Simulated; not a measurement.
# GaAs: a test of stability by relaxation and further scans

This session takes GaAs and sets out to disturb the structure and relax it again.

Method: DFT r2SCAN, scalar-relativistic, plane waves, PAW.

## (1) The structure to begin with

It takes space group I-4m2 (No. 119, tetragonal). Conventional cell: a = 5.084 Å, b = 5.084 Å, c = 2.891 Å, α = 90.00°, β = 90.00°, γ = 90.00°. Ga (site symmetry -4m2) is surrounded by 4 As at 2.64 Å and 2 Ga at 2.89 Å. As (site symmetry -4m2) has 4 Ga at 2.64 Å and 2 As at 2.89 Å as nearest neighbours.

As a file:

```
Ga As
1.0
    -2.54189    2.54209    1.44552
     2.54189   -2.54209    1.44552
     2.54189    2.54209   -1.44552
Ga As
1 1
Cartesian
  0.0000 2.5421 0.4391
  0.0000 0.0000 2.6095
```

It goes back to an entry of the Materials Project, which need not be the stable form.

This cell was relaxed beforehand with the same method: volume 18.68 Å³/atom, gap on the mesh none (metal).

## (2) The undisturbed cell

input.yaml

```yaml
crystal:
  lattice:
    - [-2.5418893288, 2.542093085, 1.4455246713]
    - [2.5418893288, -2.542093085, 1.4455246713]
    - [2.5418893288, 2.542093085, -1.4455246713]
  atoms:
    - { symbol: Ga, position: [0.6518794325, 0.1518794325, 0.5] }
    - { symbol: As, position: [0.9025995675, 0.9025995675, 0.0] }
basis:
  ecutwfc: 500
kpoints:
  mp_grid: { grid: [14, 14, 14] }
hamiltonian:
  xc: r2scan
scf:
  occupations: { method: gaussian, width: 0.15 }
output:
  forces: true
  stress: true
  eigenvalues: true
  write_density: true
  write_potential: true
  elf: true
  volumetric_format: npy
```

Run with:

```console
$ dft run input.yaml --threads 1 --pin off --max-ram 2560MiB --backend cpu --events-out ev --progress --plain --runs-dir out
```

Output, shortened:

```text
Warning: RAYON_NUM_THREADS=1 ignored (pool sized by the plan → 1); use --threads N
[...]
Pseudopotentials: kind: paw
Pseudopotential: Ga, paw, valence charge 13, recommended cutoff 500 eV (meta_gga), Ga.paw
Pseudopotential: As, paw, valence charge 15, recommended cutoff 500 eV (meta_gga), As.paw
Functional definition: r2SCAN
[...]
Crystal: 2 atoms, lattice volume = 37.362 Å³
Basis set: ecut = 500 eV, 933 PW (Γ), exchange–correlation on 120×120×120 points (64 copies of the dense FFT grid, shifted against one another)
Bands: 18, of which v1, the nominal top of the filled ones, is band 14 counted from 1 (13 counted from 0)
Symmetry: 4 space group operations
Space group: Imm2 (ITA 44), of the structure as read, at distance tolerance 3.3e-5 Å
k-points: 428 of 2744 (time reversal used)
[...]
SCF iter   1: F=—  HF=-8654.769643 eV  |F-HF|=—  |Δ(HF+E_count)|=         —  Δρ=7.98e-3  dr2=1.06e-2  dr2_τ=1.70e-3  ethr=1.77e-3  ⟨swp⟩=5.0  Hψ=32802  notcnv=0
[...]
SCF iter   8: F=-8654.793978 eV  HF=-8654.793978 eV  |F-HF|=1.88e-9  |Δ(HF+E_count)|=   7.26e-9  Δρ=4.12e-6  dr2=1.04e-8  dr2_τ=3.45e-11  ethr=3.57e-10  ⟨swp⟩=7.9  Hψ=43990  notcnv=0
the search or the solves at the SCF's close seem to have found levels that the self-consistency loop had missed (the run counts 1). By its estimate they hold under 1e-12 electrons; where the run keeps them, the occupations were computed again with them
[...]
SCF converged after 8 iterations
Free energy (F): -8654.793978 eV
[...]
E sigma→0 (E₀):  -8654.790179 eV
Entropy (-TS):   -0.007597 eV (-3.799 meV/atom)
Fermi energy:    11.076968 eV
[...]
--- Forces (eV/Å), atoms counted from 1 ---
  atom   1  Ga     0.00000000     0.00000000     0.00136495
  atom   2  As     0.00000000     0.00000000    -0.00136479
[...]
--- Stress (GPa, compression-positive) ---
       -0.201498       0.000000       0.000000
        0.000000      -0.163512       0.000000
        0.000000       0.000000      -0.042529
  P = ⅓ Tr σ = -0.1358 GPa (-1.358 kbar)
--- Band table (eV; the first three rows and the last of 428) ---
  k-point 0: bands = ["-25.5424", "-25.4900", "-25.4900", "-25.4603", "-25.4533", "-4.6602", "-4.4725", "-4.4700", "-4.4055", "-4.4053", "-3.2877", "7.9387", "8.5176", "8.5191", "15.2892", "16.1366", "19.7852", "19.7893"]
[...]
```

Wall time 21 s (1 thread of AMD EPYC 9R45 (Zen 5), shared host); peak memory 0.81 GiB.

Axes a, b and c in the maps are those of this run's conventional cell (a, b, c = 5.084, 5.084, 2.891 Å).

Density in a lattice plane of the grid's cell (edges 5.08 and 2.89 Å, at 0.000 of the third edge), which holds Ga and As.

Ten even steps from ' ' (0.11 e/Å³) to '@' (46.60 e/Å³):
```
..                                              
                                                
                                                
                                                
                                                
                      ......                    
                    ..==**==..                  
                    ..**@@**..                  
::..                  --++--                  ..
++--..                  ..                  ..--
**==::                                      ::==
==::..                                      ..::
```
Columns run along the first of these edges and rows up along the second, over one cell in 24 and 12 even steps from the bottom left corner. Atoms in the plane (fractional): Ga at (0.50, 0.35), As at (0.00, 0.10).

ELF in the same plane.

Ten even steps from ' ' (0.04) to '@' (0.71):
```
++++##%%%%##**++======++++++======++**##%%%%##++
##%%%%%%##++==------==++++++==------==++##%%%%%%
%%%%##**++--::..::--==========--::..::--++**##%%
##****==--::..::::--------------::::..::--==****
****++==--::::::------::::::------::::::--==++**
######**++==--------..      ..--------==++**####
%%%%%%%%%%##++==--::    ..    ::--==++##%%%%%%%%
####%%@@@@%%##==--::    ==    ::--==##%%@@@@%%##
====**%%@@@@%%++--::          ::--++%%@@@@%%**==
--::==%%@@@@@@**==--::......::--==**@@@@@@%%==::
--::==##@@@@@@##++--------------++##@@@@@@##==::
::::++%%@@@@%%**++==----------==++**%%@@@@%%++::
```
Columns run along the first of these edges and rows up along the second, over one cell in 24 and 12 even steps from the bottom left corner. Atoms in the plane (fractional): Ga at (0.50, 0.35), As at (0.00, 0.10).

Both are smooth fields of the valence electrons: close to the nuclei they are not physical.

The highest ELF values outside the cores: 0.72 on the As–Ga line, 1.0 Å from As.

Reference values: F = -8654.7940 eV; pressure -0.14 GPa; largest force 0.001 eV/Å; gap on the mesh none (metal).

## (3) A further run, with the input changed

input.yaml: that of step 2 with these lines changed.

```diff
@@ -14,11 +14,12 @@
   xc: r2scan
+  pseudopotentials: { kind: nc }
 scf:
   occupations: { method: gaussian, width: 0.15 }
+  max_iter: 60
 output:
   forces: true
+  eigenvalues: true
   stress: true
-  eigenvalues: true
-  write_density: true
-  write_potential: true
-  elf: true
-  volumetric_format: npy
+magnetization:
+  spin_polarized: true
+  spin_orbit: true
```

Run with:

```console
$ dft run input.yaml --threads 1 --pin off --max-ram 2560MiB --backend cpu --events-out ev --progress --plain --runs-dir out
```

Output:

```text
Error: 2 input errors — fix all and re-run
  1. inconsistent input (magnetization.spin_orbit, magnetization.noncollinear): true requires noncollinear: true — spin–orbit coupling acts on 2-spinor wavefunctions; set both flags
  2. inconsistent input (magnetization.spin_orbit, hamiltonian.pseudopotentials.kind): true requires a fully-relativistic hamiltonian.pseudopotentials.kind (nc_fr or paw_fr), or kind: all_electron without datasets and paw, which then solves Dirac's equation on LAPW. paw_fr resolves this project's PAW files (source: dft) by j as it reads them
```

It took 0.02 s on 1 thread of AMD EPYC 9R45 (Zen 5), shared host; peak memory 0.039 GiB.

## (4) Reading the log

Nothing was computed: the input was turned down at the start. The line that matters: «2 input errors — fix all and re-run 1. inconsistent input (magnetization.spin_orbit, magnetization.noncollinear): true requires noncollinear: true — spin–orbit coupling acts on 2-spinor wavefunctions; set both flags»

The suspect setting: magnetization.spin_orbit is true. The potentials chosen hold no spin-orbit term, or the run isn't non-collinear.

Fix: delete magnetization.spin_orbit (the default then holds).

## (5) Breaking the symmetry

All atoms moved at random, sigma 0.1 Å a component, cell strained at random, sigma 0.06. Displacements in the unstrained cell, with the mean shift removed:

```
atom  ux (Å)  uy (Å)  uz (Å)
 Ga1  -0.040  -0.011   0.009
 As2   0.040   0.011  -0.009
```

Strain (xx, yy, zz, yz, xz, xy; engineering shear): (-0.0572, -0.0228, -0.0531, -0.0188, 0.0183, 0.0434).

## (6) The disturbed cell, one point

input.yaml

```yaml
crystal:
  lattice:
    - [-2.3281840386, 2.4154658691, 1.3216389865]
    - [2.3546193704, -2.4426750575, 1.4159742683]
    - [2.4383941453, 2.5528763305, -1.3694889409]
  atoms:
    - { symbol: Ga, position: [0.6529211412, 0.1472904375, 0.4899409025] }
    - { symbol: As, position: [0.9015578588, 0.9071885625, 0.0100590975] }
basis:
  ecutwfc: 500
kpoints:
  mp_grid: { grid: [14, 14, 14] }
hamiltonian:
  xc: r2scan
scf:
  occupations: { method: gaussian, width: 0.15 }
output:
  forces: true
  stress: true
  eigenvalues: true
```

Run with:

```console
$ dft run input.yaml --threads 1 --pin off --max-ram 2560MiB --backend cpu --events-out ev --progress --plain --runs-dir out
```

Output, shortened:

```text
Warning: RAYON_NUM_THREADS=1 ignored (pool sized by the plan → 1); use --threads N
[...]
[... 4 set-up lines as earlier in the session ...]
[...]
Crystal: 2 atoms, lattice volume = 32.573 Å³
Basis set: ecut = 500 eV, 817 PW (Γ), exchange–correlation on 108×108×120 points (64 copies of the dense FFT grid, shifted against one another)
Bands: 18, of which v1, the nominal top of the filled ones, is band 14 counted from 1 (13 counted from 0)
Symmetry: 1 space group operations
Space group: P1 (ITA 1), of the structure as read, at distance tolerance 3.2e-5 Å
k-points: 1376 of 2744 (time reversal used)
[...]
SCF iter   1: F=—  HF=-8654.491471 eV  |F-HF|=—  |Δ(HF+E_count)|=         —  Δρ=9.01e-3  dr2=1.13e-2  dr2_τ=3.99e-3  ethr=1.77e-3  ⟨swp⟩=5.0  Hψ=108186  notcnv=0
[...]
SCF iter   8: F=-8654.536358 eV  HF=-8654.536358 eV  |F-HF|=2.14e-9  |Δ(HF+E_count)|=   3.49e-8  Δρ=5.67e-6  dr2=1.60e-8  dr2_τ=8.70e-11  ethr=3.57e-10  ⟨swp⟩=5.4  Hψ=103638  notcnv=0
[...]
SCF converged after 8 iterations
Free energy (F): -8654.536358 eV
[...]
E sigma→0 (E₀):  -8654.533282 eV
Entropy (-TS):   -0.006152 eV (-3.076 meV/atom)
Fermi energy:    13.449149 eV
[...]
--- Forces (eV/Å), atoms counted from 1 ---
  atom   1  Ga     0.71693654     0.12487524    -0.20053837
  atom   2  As    -0.71693267    -0.12487383     0.20053755
[...]
--- Stress (GPa, compression-positive) ---
       21.230650      -4.215960      -2.623647
       -4.215960       9.816008       1.268963
       -2.623647       1.268963      13.990458
  P = ⅓ Tr σ = 15.0124 GPa (150.124 kbar)
--- Band table (eV; the first three rows and the last of 1376) ---
  k-point 0: bands = ["-23.4026", "-23.3264", "-23.3111", "-23.2969", "-23.2863", "-2.6981", "-2.3869", "-2.3682", "-2.2509", "-2.2291", "-2.1208", "9.8340", "10.5522", "10.8958", "17.2781", "19.6058", "22.2909", "23.9089"]
[...]
```

Run time: 46 s. Hardware: 1 thread of AMD EPYC 9R45 (Zen 5), shared host; peak memory 1.4 GiB.

## (7) A further run, with the input changed

input.yaml: that of step 6 with these lines changed.

```diff
@@ -14,7 +14,9 @@
   xc: r2scan
+  hubbard: { sites: [{ species: Ga, l: f, u_eff: 4.0 }] }
 scf:
   occupations: { method: gaussian, width: 0.15 }
+  max_iter: 80
 output:
   forces: true
+  eigenvalues: true
   stress: true
-  eigenvalues: true
```

Run with:

```console
$ dft run input.yaml --threads 1 --pin off --max-ram 2560MiB --backend cpu --events-out ev --progress --plain --runs-dir out
```

Output:

```text
Error: inconsistent input (hamiltonian.hubbard.sites[].l, hamiltonian.hubbard.sites[].shell): the file of Ga doesn't list 4f, and it can't be added: PBE doesn't bind the shell 4f of the free atom, whose level lies at +1.02 eV. Type an atom or ion with it (hamiltonian.pseudopotentials.projection_atoms), take another file or name another shell
```

Wall time 0.12 s (1 thread of AMD EPYC 9R45 (Zen 5), shared host); peak memory 0.097 GiB.

## (8) Diagnosis

The program refused the input before any cycle. It says: «inconsistent input (hamiltonian.hubbard.sites[].l, hamiltonian.hubbard.sites[].shell): the file of Ga doesn't list 4f, and it can't be added: PBE doesn't bind the shell 4f of the free atom, whose level lies at +1.02 eV ...»

In the input, hamiltonian.hubbard.sites is [{species: Ga, l: f, u_eff: 4.0}]. There is no such shell to put a U on.

Fix: delete hamiltonian.hubbard.sites.

## (9) Relaxing from there

input.yaml: that of step 6 with these lines changed.

```diff
@@ -20 +20,9 @@
   eigenvalues: true
+  write_density: true
+  write_potential: true
+  elf: true
+  volumetric_format: npy
+relax:
+  adjacent_minimum: "off"
+  f_tol: 0.01
+  max_steps: 80
```

Run with:

```console
$ dft run input.yaml --threads 1 --pin off --max-ram 2560MiB --backend cpu --events-out ev --progress --plain --runs-dir out
```

Output, shortened:

```text
Warning: output.stress: scf.convergence.dr2_threshold = 1e-7 eV (the SCF's general default) is looser than the 2e-10 eV advised for a printed stress (1e-10 eV for each atom of the cell: 2). What an SCF threshold leaves in a stress goes as its square root, and in the free energy as the [...]
Warning: RAYON_NUM_THREADS=1 ignored (pool sized by the plan → 1); use --threads N
[...]
[... 4 set-up lines as earlier in the session ...]
[...]
Crystal: 2 atoms, lattice volume = 32.573 Å³
Basis set: ecut = 500 eV, 817 PW (Γ), exchange–correlation on 108×108×120 points (64 copies of the dense FFT grid, shifted against one another)
Bands: 18, of which v1, the nominal top of the filled ones, is band 14 counted from 1 (13 counted from 0)
[... 2 set-up lines as earlier in the session ...]
[...]
SCF converged after 2 iterations
Free energy (F): -8654.582039 eV
[...]
E sigma→0 (E₀):  -8654.578971 eV
Entropy (-TS):   -0.006136 eV (-3.068 meV/atom)
Fermi energy:    13.469356 eV
[...]
--- Forces (eV/Å), atoms counted from 1 ---
  atom   1  Ga     0.00112950    -0.00200352     0.00354469
  atom   2  As    -0.00113014     0.00200434    -0.00351720
[...]
--- Stress (GPa, compression-positive) ---
       15.576697      -4.219624      -0.919553
       -4.219624      12.816265       1.265922
       -0.919553       1.265922      14.011362
  P = ⅓ Tr σ = 14.1348 GPa (141.348 kbar)
--- Band table (eV; the first three rows and the last of 1376) ---
  k-point 0: bands = ["-23.3963", "-23.3233", "-23.3018", "-23.2885", "-23.2792", "-2.6591", "-2.3559", "-2.3363", "-2.2319", "-2.2079", "-2.1505", "9.8812", "10.5447", "10.8624", "17.3231", "19.6104", "22.5196", "23.5644"]
[...]
--- Relaxed structure (5 steps of the walk, 5 accepted, 0 SCFs on fresh bases) ---
  F+E_penalty+E_count = -8654.58203913 eV   max|allowed force component| = 3.542e-3 eV/Å
  atoms:
    - { symbol: Ga, position: [0.6214693144484045, 0.12204616687249159, 0.501570402245308] }
    - { symbol: As, position: [0.9330096855515954, 0.9324328331275081, -0.0015704022453080322] }
```

It took 5.3 min on 1 thread of AMD EPYC 9R45 (Zen 5), shared host; peak memory 1.8 GiB.

The steps of the relaxation:

| step | energy from step 1 (eV/cell) | largest force component (eV/Å) |
| --- | --- | --- |
| 1 | 0.0000 | 0.7170 |
| 2 | -0.0321 | 0.2648 |
| 3 | -0.0418 | 0.0686 |
| 4 | -0.0457 | 0.0036 |
| 5 | -0.0457 | 0.0035 |

Step 1 is the start.

Density in a lattice plane of the grid's cell (edges 3.61 and 3.79 Å, at 0.122 of the third edge), which holds Ga.

Ten even steps from '0' (0.07 e/Å³) to '9' (40.67 e/Å³):
```
0000000000000000000000
0000000000000000000000
0000000000000000000000
0000000000000000000000
0000000000000000000000
0000000000000000000000
0000000000000000000000
0000000000001232100000
0000000000013675200000
0000000000025896200000
0000000000014674100000
0000000000001221000000
0000000000000000000000
0000000000000000000000
0000000000000000000000
0000000000000000000000
0000000000000000000000
0111000000000000000000
1111000000000000000000
1111000000000000000000
```
Columns run along the first of these edges and rows up along the second, over one cell in 22 and 20 even steps from the bottom left corner. Atoms in the plane (fractional): Ga at (0.62, 0.50).

ELF in the same plane.

Ten even steps from '0' (0.04) to '9' (0.70):
```
7667788764210023689998
8888887653111124689999
9888776532112234689999
9887765332222334578999
8776543222223333456788
6543322222333223334566
4321111223322111233444
2110012223210000123333
2100012233200010012333
2111123332100120012333
3322334333100010012334
5545555443210000123445
7777777654321112234567
8888999865433223345789
9989999986533333467999
9888999997543334579999
8777899997643334689998
6556789987532123689988
5445688886421113678987
5445788875310013678987
```
Columns run along the first of these edges and rows up along the second, over one cell in 22 and 20 even steps from the bottom left corner. Atoms in the plane (fractional): Ga at (0.62, 0.50).

Both are smooth fields of the valence electrons: close to the nuclei they are not physical.

Outside the cores ELF peaks at 0.73 on the As–Ga line, 1.1 Å from As; 0.45 on the Ga–Ga line, 1.3 Å from Ga.

## (10) Breaking the symmetry

All atoms moved at random, sigma 0.02 Å a component. Displacements in the unstrained cell, with the mean shift removed:

```csv
atom,ux (Å),uy (Å),uz (Å)
Ga1,0.012,0.023,-0.012
As2,-0.012,-0.023,0.012
```

(Part 1 of 2 ends here.)
